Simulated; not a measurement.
# Tl on a B site in BP, part 2 of 2

Aim: make a Tl on a B site in a supercell of 32 atoms of BP, relax it, in the charges +1, 0, -1, and find its formation energy, moment and surroundings.

DFT PBE, scalar-relativistic, plane waves, PAW.

## Step 6: The log goes on: Tl on a B site (a), charge +1, atoms relaxed at the host's cell

Output, continued, cut to the lines that bear on the results:

```text
[...]
Free energy (F): -25886.521533 eV
[...]
E sigma→0 (E₀):  -25886.517677 eV
Entropy (-TS):   -0.007713 eV (-0.241 meV/atom)
Fermi energy:    10.434853 eV
[...]
--- Forces (eV/Å), atoms counted from 1 ---
  atom   1  Tl     0.00000000    -0.00000000    -0.00000000
  atom   2  B      0.00388505     0.00388505     0.00437954
  atom   3  B     -0.00388505    -0.00437954     0.00388505
  atom   4  B      0.00437954     0.00388505     0.00388505
  atom   5  B     -0.00388505     0.00437954    -0.00388505
  atom   6  B     -0.00000000    -0.00000000     0.00000000
  atom   7  B     -0.00388505    -0.00388505     0.00437954
  atom   8  B      0.00388505    -0.00437954    -0.00388505
[...]
--- Charged-cell corrections in eV (Makov–Payne, q = +1.000 e, ε = 9.256) ---
  F (periodic)     = -25886.521533  (uncorrected; the corrections below are reported, never added to it)
[...]
     4      B      3.6554     0.0210
     5      B      3.7320     0.0400
     6      B      3.6554     0.0210
     7      B      3.6554     0.0210
     8      B      3.7320     0.0400
     9      B      3.6554     0.0210
    10      B      3.7320     0.0400
    11      B      3.6554     0.0210
    12      B      3.6554     0.0210
    13      B      3.6554     0.0210
    14      B      3.6554     0.0210
    15      B      3.6554     0.0210
    16      P      4.3759     0.0690
    17      P      4.2088     0.0184
    18      P      4.3759     0.0690
    19      P      4.3759     0.0690
    20      P      4.2088     0.0184
    21      P      4.2088     0.0184
    22      P      4.2088     0.0184
    23      P      4.2088     0.0184
    24      P      4.2088     0.0184
    25      P      4.2088     0.0184
    26      P      4.2088     0.0184
    27      P      4.3759     0.0690
    28      P      4.2088     0.0184
    29      P      4.2088     0.0184
    30      P      4.2088     0.0184
    31      P      4.2088     0.0184
  spilling = 0.007852 (of n_electrons = 137.000000)
```

Wall time 9 s (4 threads of Intel Xeon Platinum 8259CL at 2.50GHz (Skylake/Cascade Lake), shared host); peak memory 0.68 GiB.

Step by step:

| step | energy from step 1 (eV/cell) | largest force component (eV/Å) |
| --- | --- | --- |
| 1 | 0.0000 | 0.1664 |
| 2 | -0.0132 | 0.0865 |
| 3 | -0.0167 | 0.0049 |

Step 1 is the start.

The largest move, 0.01 Å, is shared by several atoms, B8 among them.

The cell's moment is 1.00 μB; within the atoms' spheres the largest parts sit on no single atom.

## Step 7: Charge state -1

The start comes from the relaxed geometry of the nearest charge.

input.yaml

```yaml
crystal:
  lattice:
    - [-4.5481928018, -4.5481928018, 4.5481928018]
    - [4.5481928018, -4.5481928018, -4.5481928018]
    - [4.5481928018, 4.5481928018, 4.5481928018]
  atoms:
    - { symbol: Tl, position: [0.25, 0.5, 0.25], spin: 0.2 }
    - { symbol: B, position: [-0.0039854348, 0.5, 0.5088235013] }
    - { symbol: B, position: [0.5088235013, 0.2460145652, 0.25] }
    - { symbol: B, position: [0.25, 0.2460145652, 0.5088235013] }
    - { symbol: B, position: [-0.0088235013, 0.2411764987, 0.7371910639] }
    - { symbol: B, position: [0.75, 0.5, 0.75] }
    - { symbol: B, position: [0.5088235013, 0.5, -0.0039854348] }
    - { symbol: B, position: [-0.0039854348, 0.7588235013, 0.25] }
    - { symbol: B, position: [0.75, 0.0, 0.25] }
    - { symbol: B, position: [0.5039854348, 0.0128089361, 0.5039854348] }
    - { symbol: B, position: [0.25, 0.0, 0.75] }
    - { symbol: B, position: [-0.0088235013, -0.0128089361, -0.0088235013] }
    - { symbol: B, position: [0.7371910639, 0.2411764987, -0.0088235013] }
    - { symbol: B, position: [0.7628089361, 0.7539854348, 0.5039854348] }
    - { symbol: B, position: [0.5039854348, 0.7539854348, 0.7628089361] }
    - { symbol: B, position: [0.25, 0.7588235013, -0.0039854348] }
    - { symbol: P, position: [0.25, 0.7966637045, 0.25], spin: 0.2 }
    - { symbol: P, position: [0.0086159293, 0.7540867202, 0.5040867202] }
    - { symbol: P, position: [0.5466637045, 0.5, 0.25], spin: 0.2 }
    - { symbol: P, position: [0.25, 0.5, 0.5466637045], spin: 0.2 }
    - { symbol: P, position: [-0.0040867202, 0.5, 0.754529209] }
    - { symbol: P, position: [0.745470791, 0.7413840707, 0.745470791] }
    - { symbol: P, position: [0.5040867202, 0.7540867202, 0.0086159293] }
    - { symbol: P, position: [-0.0040867202, 0.004529209, 0.25] }
    - { symbol: P, position: [0.754529209, 0.2459132798, 0.25] }
    - { symbol: P, position: [0.5040867202, 0.2586159293, 0.5040867202] }
    - { symbol: P, position: [0.25, 0.2459132798, 0.754529209] }
    - { symbol: P, position: [-0.0466637045, 0.2033362955, -0.0466637045], spin: 0.2 }
    - { symbol: P, position: [0.754529209, 0.5, -0.0040867202] }
    - { symbol: P, position: [0.745470791, -0.004529209, 0.4913840707] }
    - { symbol: P, position: [0.4913840707, -0.004529209, 0.745470791] }
    - { symbol: P, position: [0.25, 0.004529209, -0.0040867202] }
  host:
    lattice:
      - [0.0, 2.2740964009, 2.2740964009]
      - [2.2740964009, 0.0, 2.2740964009]
      - [2.2740964009, 2.2740964009, 0.0]
    atoms:
      - { symbol: B, position: [0.0, 0.0, 0.0] }
      - { symbol: P, position: [0.25, 0.25, 0.25] }
total_charge: -1
basis:
  ecutwfc: 420
  xc_grid: 2
kpoints:
  mp_grid: { grid: [1, 1, 1], shift: [0.0, 0.0, 0.0] }
hamiltonian:
  xc: pbe
scf:
  occupations: { method: gaussian, width: 0.01 }
output:
  forces: true
  stress: false
  eigenvalues: true
  populations: true
  charged_corrections:
    defect_position: [0.25, 0.5, 0.25]
    epsilon: [[9.2563, 0.0, 0.0], [0.0, 9.2563, 0.0], [0.0, 0.0, 9.2563]]
magnetization:
  spin_polarized: true
relax:
  adjacent_minimum: "off"
  f_tol: 0.025
  max_steps: 45
```

On the command line:

```console
$ dft run input.yaml --threads 4 --pin off --max-ram 10240MiB --backend cpu --events-out ev --progress --plain --runs-dir out
```

The program printed, cut to the lines that bear on the results:

```text
Warning: RAYON_NUM_THREADS=4 ignored (pool sized by the plan → 4); use --threads N
[...]
[... 5 set-up lines as earlier in the session ...]
[...]
Crystal: 32 atoms, lattice volume = 376.337 Å³
Basis set: ecut = 420 eV, 7395 PW (Γ), exchange–correlation on 108×108×108 points (8 copies of the dense FFT grid, shifted against one another)
Bands: 102, of which v1, the nominal top of the filled ones, is band 70 counted from 1 (69 counted from 0)
[... 2 set-up lines as earlier in the session ...]
[...]
relax step   1: F+E_penalty+E_count = -25865.33355596 eV  Δ(F+E_penalty+E_count) = +0.000e0 eV  max|allowed force component| = 4.595e-1 eV/Å  Δτ_max = 0.0000 Å  (11 SCF iters, dr2 threshold 1.56e-5 eV, accepted)
[...]
relax step   2: F+E_penalty+E_count = -25865.40572387 eV  Δ(F+E_penalty+E_count) = -7.217e-2 eV  max|allowed force component| = 8.919e-2 eV/Å  Δτ_max = 0.0394 Å  (5 SCF iters, dr2 threshold 1.32e-5 eV, accepted)
[...]
relax step   3: F+E_penalty+E_count = -25865.41061803 eV  Δ(F+E_penalty+E_count) = -4.894e-3 eV  max|allowed force component| = 3.826e-2 eV/Å  Δτ_max = 0.0077 Å  (5 SCF iters, accepted)
[...]
spin=Collinear: Resta preconditioning applied to the charge; magnetization (m = ρ↑ − ρ↓) channel mixes plain (no charge-response kernel on spin).
[...]
SCF iter   3: F=—  HF=-25865.411122 eV  |F-HF|=—  |Δ(HF+E_count)|=   2.69e-5  Δρ=1.30e-5 (↑1.24e-5 ↓1.30e-5)  dr2=2.37e-6  dr2_m=7.61e-9  M=1.000 μB ∫|m|=1.135 μB  β_m=0.78  ethr=6.00e-8  ⟨swp⟩=2.0  Hψ=247  notcnv=0  defer=54
```

## Step 8: More of the same log: Tl on a B site (a), charge -1, atoms relaxed at the host's cell

The log, continued, cut to the lines that bear on the results:

```text
[...]
SCF iter   4: F=-25865.411122 eV  HF=-25865.411122 eV  |F-HF|=6.66e-9  |Δ(HF+E_count)|=   1.08e-7  Δρ=2.29e-6 (↑2.29e-6 ↓2.20e-6)  dr2=8.32e-8  dr2_m=1.82e-10  M=1.000 μB ∫|m|=1.135 μB  β_m=0.81  ethr=7.19e-11  ⟨swp⟩=9.0  Hψ=1128  notcnv=0
SCF iter   5: F=-25865.411122 eV  HF=-25865.411122 eV  |F-HF|=2.54e-9  |Δ(HF+E_count)|=   9.52e-9  Δρ=7.36e-7 (↑7.36e-7 ↓7.31e-7)  dr2=1.00e-8  dr2_m=1.99e-11  M=1.000 μB ∫|m|=1.135 μB  ethr=5.99e-11  ⟨swp⟩=2.0  Hψ=501  notcnv=0
[...]
relax step   4: F+E_penalty+E_count = -25865.41112174 eV  Δ(F+E_penalty+E_count) = -5.037e-4 eV  max|allowed force component| = 6.643e-3 eV/Å  Δτ_max = 0.0015 Å  (5 SCF iters, accepted)
SCF converged after 5 iterations
Magnetization: 1.0000 μB (70.0000 up, 69.0000 down)
Absolute magnetization: 1.1276 μB (∫|ρ↑−ρ↓|, with the PAW one-centre terms)
[...]
     4      B      3.6964     0.0109
     5      B      3.8218     0.0713
     6      B      3.6964     0.0109
     7      B      3.6964     0.0109
     8      B      3.8218     0.0713
     9      B      3.6964     0.0109
    10      B      3.8218     0.0713
    11      B      3.6964     0.0109
    12      B      3.6964     0.0109
    13      B      3.6964     0.0109
    14      B      3.6964     0.0109
    15      B      3.6964     0.0109
    16      P      4.4529     0.0507
    17      P      4.2525     0.0160
    18      P      4.4529     0.0507
    19      P      4.4529     0.0507
    20      P      4.2525     0.0160
    21      P      4.2525     0.0160
    22      P      4.2525     0.0160
    23      P      4.2525     0.0160
    24      P      4.2525     0.0160
    25      P      4.2525     0.0160
    26      P      4.2525     0.0160
    27      P      4.4529     0.0507
    28      P      4.2525     0.0160
    29      P      4.2525     0.0160
    30      P      4.2525     0.0160
    31      P      4.2525     0.0160
  spilling = 0.009009 (of n_electrons = 139.000000)
```

It took 14 s on 4 threads of Intel Xeon Platinum 8259CL at 2.50GHz (Skylake/Cascade Lake), shared host; peak memory 0.68 GiB.

Relaxation path:

| step | energy from step 1 (eV/cell) | largest force component (eV/Å) |
| --- | --- | --- |
| 1 | 0.0000 | 0.4595 |
| 2 | -0.0722 | 0.0892 |
| 3 | -0.0771 | 0.0383 |
| 4 | -0.0776 | 0.0066 |

Step 1 is the start.

The largest move, 0.03 Å, is shared by several atoms, P19 among them.

Total moment 1.00 μB. The largest moments inside atomic spheres (μB): no single atom.

## Step 9: Formation energy and levels

| charge | E(defect cell) - E(host) (eV) | image and alignment correction (eV) | over the neutral state, Fermi level at the valence top (eV) | formation energy (eV) | moment over the host's (μB) | largest move (Å) | neighbours |
| --- | --- | --- | --- | --- | --- | --- | --- |
| +1 | -11292.437 | 1.247 | 0.004 | 6.22 | 1.00 | 0.38 | 4 P at 2.35 Å |
| 0 | -11282.024 | 0.000 | 0.000 | 6.21 | 0.00 | 0.37 | 4 P at 2.34 Å |
| -1 | -11271.330 | -1.019 | 0.502 | 6.71 | 1.00 | 0.40 | 4 P at 2.37 Å |

Atoms are taken from and returned to the elements' standard states: B -155.914 eV, Tl -11444.151 eV an atom at this level. Charged cells are corrected for image charges with the static dielectric tensor and aligned with the host's potential at far atoms (dft place-levels); the valence top of the host lies at 9.173 eV on the runs' scale, and no band-filling term is added.

| Fermi level (eV) | charge +1 | charge 0 | charge -1 |
| --- | --- | --- | --- |
| 0.00 | 6.22 | 6.21 | 6.71 |
| 0.31 | 6.53 | 6.21 | 6.40 |
| 0.62 | 6.84 | 6.21 | 6.09 |
| 0.94 | 7.15 | 6.21 | 5.78 |
| 1.25 | 7.46 | 6.21 | 5.47 |

## Step 10: What came out

The summary covers parts 1 to 2.

| quantity | value |
| --- | --- |
| formation energy, neutral (Γ alone, not converged) | 6.21 eV |
| nearest atoms after relaxation, one image of each, neutral | 4 P at 2.34 Å |
| level (+1/0) above the valence top | 0.00 eV (outside the gap) |
| level (0/-1) above the valence top | 0.50 eV |

What this shows: The zone centre alone is far too coarse a mesh for this cell, so these numbers show that error and are not the defect's properties. Spin polarisation was off in the neutral run, so a moment could not show there. Spin was allowed in some charges only (not in 0): their moments are zero by construction, and levels between the two kinds of run can be off. Among the charges computed the stable one is 0 at the valence top, changing to -1 at 0.50 eV, in a gap of 1.25 eV. The alignment term, up to 1.33 eV here, is marked as doubtful by the program in a cell of this size. Levels are placed in the host's Kohn-Sham gap, which is usually too small at this level and squeezes them. A cell of 32 sites leaves finite-size errors of tenths of an eV, or more where the defect fills or empties host bands. A distortion of lower symmetry was not tried. Spin-orbit coupling is left out, which matters for the bands of Tl.

A log calls its force constants unconverged on the k mesh, so modes and the static dielectric constant formed from them are rough.
